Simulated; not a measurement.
# LuH2: response to strain

Aim: deform LuH2 (equal xx and yy strain of -2 %) and compute stress, forces and field gradients with LAPW, PAW and all-electron datasets made for the crystal.

Program: an electronic-structure code. Level of theory: DFT LDA, scalar-relativistic. These are calculated values, not measurements.

### Step 1. The system as given

The structure is cubic, space group Fm-3m (No. 225). Conventional cell: a = 5.033 Å, b = 5.033 Å, c = 5.033 Å, α = 90.00°, β = 90.00°, γ = 90.00°. Around Lu (site symmetry m-3m) lie 8 H at 2.18 Å. Around H (site symmetry -43m) lie 4 Lu at 2.18 Å.

As a file:

```cif
data_structure
_symmetry_space_group_name_H-M 'P 1'
_symmetry_Int_Tables_number 1
_cell_length_a 3.5589
_cell_length_b 3.5589
_cell_length_c 3.5589
_cell_angle_alpha 60.000
_cell_angle_beta 60.000
_cell_angle_gamma 60.000
_cell_volume 31.87
loop_
_atom_site_label
_atom_site_type_symbol
_atom_site_fract_x
_atom_site_fract_y
_atom_site_fract_z
_atom_site_occupancy
Lu1 Lu 0.00000 0.00000 0.00000 1
H1 H 0.25000 0.25000 0.25000 1
H2 H 0.75000 0.75000 0.75000 1
```

Atoms are numbered in the order of the input: Lu1, H2, H3.

### Step 2. After the deformation

Space group Fm-3m before, I4/mmm after.

### Step 3. All-electron LAPW

Contents of input.yaml:

```yaml
crystal:
  lattice:
    - [0.0, 2.46617, 2.5165]
    - [2.46617, 0.0, 2.5165]
    - [2.46617, 2.46617, 0.0]
  atoms:
    - { symbol: Lu, position: [0.0, 0.0, 0.0] }
    - { symbol: H, position: [0.25, 0.25, 0.25] }
    - { symbol: H, position: [0.75, 0.75, 0.75] }
kpoints:
  mp_grid: { grid: [8, 8, 8] }
  band_path:
    path:
      - [0.0, 0.0, 0.0]
      - [0.0, 0.5, 0.5]
      - [0.25, 0.75, 0.5]
      - [0.0, 0.5, 0.0]
      - [0.0, 0.0, 0.0]
      - [0.5, 0.5, 0.0]
      - [0.37005, 0.62995, 0.0]
      - [-0.37005, 0.37005, 0.0]
      - [0.0, 0.0, 0.0]
    npoints: 5
scf:
  occupations: { method: fermi_dirac, width: 0.02 }
hamiltonian:
  xc: lda
  pseudopotentials: { kind: all_electron, lapw: { basis_error: 0.001 } }
output:
  forces: true
  stress: true
  eigenvalues: true
```

The run is started by

```console
> dft run input.yaml --threads 1 --pin off --max-ram 4096MiB --backend cpu --events-out ev --progress --plain --runs-dir out
```

What it wrote (excerpt; [...] marks lines left out):

```text
LAPW: plane waves up to 8.329 Å⁻¹, error target 1.0e-3 eV per atom; small_component_spin mean_spin; H in spheres of 0.693 Å, 1 of its electrons in bands, Dirac shells []; Lu in spheres of 1.458 Å, 41 of its electrons in bands, Dirac shells []
[...]
Pseudopotentials: kind: all_electron
Pseudopotential: Lu, LAPW, valence charge 41, Koelling and Harmon's equation, gaussian nucleus
Pseudopotential: H, LAPW, valence charge 1, Koelling and Harmon's equation, gaussian nucleus
Functional definition: SPW92
[...]
Crystal: 3 atoms, lattice volume = 30.611 Å³
Basis set: ecut = 264.31050237847415 eV, 315 PW (Γ), exchange–correlation at level 2
Bands: 26, of which v1, the nominal top of the filled ones, is band 22 counted from 1 (21 counted from 0)
Symmetry: 16 space group operations
Space group: I4/mmm (ITA 139), of the structure as read, at distance tolerance 3.1e-5 Å
k-points: 59 of 512
[...]
SCF iter   1: F=—  HF=-396038.076923 eV  |F-HF|=—  |Δ(HF+E_count)|=         —  Δρ=6.43e-2  dr2=1.27e0  ethr=2.95e-3  ⟨swp⟩=2.0  Hψ=9340  notcnv=0
[...]
SCF iter   9: F=-396037.302955 eV  HF=-396037.302955 eV  |F-HF|=6.98e-10  |Δ(HF+E_count)|=   3.21e-7  Δρ=1.48e-5  dr2=7.20e-8  ethr=4.15e-9  ⟨swp⟩=2.0  Hψ=4577  notcnv=0
[...]
NSCF: frozen V_eff on 41 k-points
SCF converged after 9 iterations
Free energy (F): -396037.302955 eV
[...]
E sigma→0 (E₀):  -396037.302066 eV
Entropy (-TS):   -0.001778 eV (-0.593 meV/atom)
Fermi energy:    14.817893 eV
[...]
--- Forces (eV/Å), atoms counted from 1 ---
  atom   1  Lu     0.00000000     0.00000000     0.00000000
  atom   2  H     -0.00000000     0.00000000     0.00000000
  atom   3  H      0.00000000    -0.00000000     0.00000000
[...]
--- Stress (GPa, compression-positive) ---
       -3.316160       0.000000       0.000000
        0.000000      -3.316160       0.000000
        0.000000       0.000000      -3.389413
  P = ⅓ Tr σ = -3.3406 GPa (-33.406 kbar)
--- Band table (eV; the first three rows and the last of 59) ---
  k-point 0: bands = ["-337.1740", "-337.1740", "-337.1664", "-171.6609", "-171.6588", "-171.6559", "-171.6559", "-171.6503", "-41.2171", "-11.7419", "-11.7419", "-11.7372", "5.3669", "9.5862", "9.9184", "9.9184", "9.9205", "9.9942", "9.9974", "9.9974", "14.5331", "16.0332", "16.1793", [...]
[...]
```

Wall time 17 s (1 thread of Arm Neoverse V1, shared host); peak memory 0.32 GiB.

Read from it: pressure -3.34 GPa; no gap.

### Step 4. PAW on the default files

Contents of input.yaml:

```yaml
crystal:
  lattice:
    - [0.0, 2.46617, 2.5165]
    - [2.46617, 0.0, 2.5165]
    - [2.46617, 2.46617, 0.0]
  atoms:
    - { symbol: Lu, position: [0.0, 0.0, 0.0] }
    - { symbol: H, position: [0.25, 0.25, 0.25] }
    - { symbol: H, position: [0.75, 0.75, 0.75] }
kpoints:
  mp_grid: { grid: [8, 8, 8] }
scf:
  occupations: { method: fermi_dirac, width: 0.02 }
hamiltonian:
  xc: lda
  pseudopotentials: { kind: paw }
output:
  forces: true
  stress: true
  eigenvalues: true
  efg: { contact_densities: true }
```

The run is started by

```console
> dft run input.yaml --threads 1 --pin off --max-ram 4096MiB --backend cpu --events-out ev --progress --plain --runs-dir out
```

What it wrote (excerpt; [...] marks lines left out):

```text
Lu: output.efg is read without spin–orbit coupling, which moves field gradients at and beside such atoms by some per cent and up to a factor of two; PAW files take it under magnetization.noncollinear and magnetization.spin_orbit
[...]
Pseudopotentials: kind: paw
Pseudopotential: Lu, paw, valence charge 25, recommended cutoff 420 eV (normal)
Pseudopotential: H, paw, valence charge 1, recommended cutoff 420 eV (normal)
[... 1 set-up line as earlier in the session ...]
[...]
Crystal: 3 atoms, lattice volume = 30.611 Å³
Basis set: ecut = 420 eV, 601 PW (Γ)
Bands: 18, of which v1, the nominal top of the filled ones, is band 14 counted from 1 (13 counted from 0)
[... 2 set-up lines as earlier in the session ...]
k-points: 59 of 512
[...]
--- Stress (GPa, compression-positive) ---
       -3.290255       0.000000       0.000000
        0.000000      -3.290255       0.000000
        0.000000      -0.000000      -3.364114
  P = ⅓ Tr σ = -3.3149 GPa (-33.149 kbar)
--- PAW observables at the nuclei: V_zz in 10²¹ V/m², potentials from the cell's mean, atoms counted from 1 ---
  atom   1  Lu V_zz =    -0.388511   η = 0.0000   by run symmetry: allowed
            electrostatic potential = -13869.635411 V   contact ρ = 6938571.652096 e/Å³
  atom   2  H  V_zz =    +0.017469   η = 0.0000   by run symmetry: allowed
            electrostatic potential = -48.346134 V   contact ρ = 2.799584 e/Å³
  atom   3  H  V_zz =    +0.017469   η = 0.0000   by run symmetry: allowed
            electrostatic potential = -48.346134 V   contact ρ = 2.799584 e/Å³
--- Band table (eV; the first three rows and the last of 59) ---
  k-point 0: bands = ["-42.4328", "-12.9559", "-12.9559", "-12.9512", "4.1529", "8.3771", "8.7088", "8.7088", "8.7109", "8.7845", "8.7877", "8.7877", "13.3202", "14.8195", "14.9655", "14.9655", "17.6888", "17.9728"]
[...]
```

It took 4 s on 1 thread of Arm Neoverse V1, shared host; peak memory 0.35 GiB.

This run gives: pressure -3.31 GPa; no gap; Vzz Lu1 -0.39 (η = 0.00), H2 0.02 (η = 0.00) (10²¹ V/m²).

### Step 5. Datasets made for this crystal

Edit input.yaml of step 4 so:

```diff
@@ -15,3 +15,3 @@
   xc: lda
-  pseudopotentials: { kind: paw }
+  pseudopotentials: { kind: all_electron, datasets: crystal }
 output:
```

The run is started by

```console
> dft run input.yaml --threads 1 --pin off --max-ram 4096MiB --backend cpu --events-out ev --progress --plain --runs-dir out
```

What it wrote (excerpt; [...] marks lines left out):

```text
[...]
band count auto-derived: 20 (N_el = 27.0; filled up to band 14; 18 by the electrons, moments and atoms)
Lu: output.efg is read without spin–orbit coupling, which moves field gradients at and beside such atoms by some per cent and up to a factor of two; PAW files take it under magnetization.noncollinear and magnetization.spin_orbit
[...]
[... 1 set-up line as earlier in the session ...]
Pseudopotential: Lu, paw, valence charge 25, recommended cutoff 360 eV (normal), Koelling and Harmon's equation, gaussian nucleus
Pseudopotential: H, paw, valence charge 1, recommended cutoff 360 eV (normal), Koelling and Harmon's equation, gaussian nucleus
[... 1 set-up line as earlier in the session ...]
[...]
Crystal: 3 atoms, lattice volume = 30.611 Å³
Basis set: ecut = 360 eV, 491 PW (Γ)
Bands: 20, of which v1, the nominal top of the filled ones, is band 14 counted from 1 (13 counted from 0)
[... 1 set-up line as earlier in the session ...]
[...]
--- Stress (GPa, compression-positive) ---
       -3.317124       0.000000       0.000000
        0.000000      -3.317124       0.000000
        0.000000       0.000000      -3.390422
  P = ⅓ Tr σ = -3.3416 GPa (-33.416 kbar)
--- PAW observables at the nuclei: V_zz in 10²¹ V/m², potentials from the cell's mean, atoms counted from 1 ---
  atom   1  Lu V_zz =    -0.402020   η = 0.0000   by run symmetry: allowed
            electrostatic potential = -13863.811065 V   contact ρ = 6935322.136785 e/Å³
  atom   2  H  V_zz =    +0.012926   η = 0.0000   by run symmetry: allowed
            electrostatic potential = -48.356454 V   contact ρ = 2.803826 e/Å³
  atom   3  H  V_zz =    +0.012926   η = 0.0000   by run symmetry: allowed
            electrostatic potential = -48.356454 V   contact ρ = 2.803826 e/Å³
--- Band table (eV; the first three rows and the last of 59) ---
  k-point 0: bands = ["-41.2174", "-11.7420", "-11.7420", "-11.7378", "5.3669", "9.5858", "9.9182", "9.9182", "9.9197", "9.9939", "9.9970", "9.9970", "14.5329", "16.0332", "16.1792", "16.1792", "18.9030", "19.1872"]
[...]
```

It took 10 s on 1 thread of Arm Neoverse V1, shared host; peak memory 0.51 GiB.

Result: pressure -3.34 GPa; no gap; Vzz Lu1 -0.40 (η = 0.00), H2 0.01 (η = 0.00) (10²¹ V/m²).

### Step 6. Stress and forces compared

Stress (GPa, compression positive):

| method | xx | yy | zz | yz | xz | xy |
| --- | --- | --- | --- | --- | --- | --- |
| LAPW | -3.32 | -3.32 | -3.39 | 0.00 | 0.00 | 0.00 |
| PAW | -3.29 | -3.29 | -3.36 | 0.00 | 0.00 | 0.00 |
| crystal datasets | -3.32 | -3.32 | -3.39 | 0.00 | 0.00 | 0.00 |

| method | pressure (GPa) | Vzz Lu1 (10²¹ V/m²) | Vzz H2 (10²¹ V/m²) | SCF cycles, by the record's count |
| --- | --- | --- | --- | --- |
| LAPW | -3.34 | – | – | 9 |
| PAW | -3.31 | -0.39 | 0.02 | 7 |
| crystal datasets | -3.34 | -0.40 | 0.01 | 9 |

### Step 7. What came out

```
                                 quantity                                              value
                                 pressure  LAPW -3.34, PAW -3.31, crystal datasets -3.34 GPa
largest shear or deviatoric stress (LAPW)                                           0.05 GPa
```

The largest part of the stress beyond the pressure is 0.05 GPa in size, in the zz component; the atoms are carried along and not relaxed. No run of the undeformed cell stands beside it, so pressure and stress hold what the given cell had before the change, as far as its symmetry allows. PAW: stress within 0.03 GPa of LAPW. Crystal datasets: stress within 0.01 GPa of LAPW. Spin-orbit coupling is left out, though the cell holds Lu; in elements this heavy it can shift bands and gaps by tenths of an eV.
